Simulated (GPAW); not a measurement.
The system is Ti3S2.

```
Ti S
1.0
     2.71311    1.56642    3.23762
    -2.71311    1.56642    3.23762
     0.00000   -3.13283    3.23762
Ti S
3 2
Direct
  0.00000 0.33565 0.66434
  0.66434 0.00000 0.33565
  0.33565 0.66434 0.00000
  0.16784 0.16784 0.16784
  0.83216 0.83216 0.83216
```

The cell comes from a database or a generator and needn't be the stable form of this composition.

| Quantity | Value |
| --- | --- |
| Program | GPAW 26.7.0 |
| Task | relaxation of cell and atoms |
| Functional | PBEsol |
| Potentials or basis | PAW data sets generated in the run's folder for this functional |
| Cutoff | 600 eV |
| Basis | pw |
| k mesh | 5 × 5 × 5 |
| Occupations | fermi-dirac, width 0.05 eV |
| Spin | no spin polarisation |

At the start: pressure -4.4 GPa; volume 16.51 Å³/atom.

Problem. Where does the relaxation end?

Solution. Over 9 steps the energy falls by 5.8 meV/atom and the volume is 15.95 Å³/atom (-3.4 %); space group R32 (No. 155, to 0.05 Å).

Step by step:
```tsv
step	energy change (eV)	largest force (eV/Å)	pressure (GPa)	volume (Å³)
1	0.0000	0.0375	-4.45	82.56
2	-0.0074	0.0331	-3.95	82.23
3	-0.0287	0.0625	0.12	79.79
4	-0.0290	0.0489	-0.04	79.88
5	-0.0294	0.0262	-0.15	79.92
6	-0.0295	0.0348	-0.14	79.89
7	-0.0294	0.0331	-0.06	79.83
8	-0.0293	0.0223	0.01	79.78
9	-0.0292	0.0072	0.04	79.76
```

Final structure:
```xyz
5
Lattice="2.6832 1.5491 3.1981 -2.6832 1.5491 3.1981 0.0000 -3.0983 3.1981" Properties=species:S:1:pos:R:3 pbc="T T T"
Ti   -0.9029   -1.5344    3.1981
Ti    1.7803   -0.0148    3.1981
Ti   -0.8773    1.5491    3.1981
S     0.0000    0.0000    1.6091
S     0.0000    0.0000    7.9851
```

Caveat: the real-space grid changes only in steps as the cell moves.

The PBEsol cell relaxation behind this (5 atoms in its input) took 2.9 min of wall time on one thread of AMD EPYC 9R45 (Zen 5). The host was shared with other jobs.
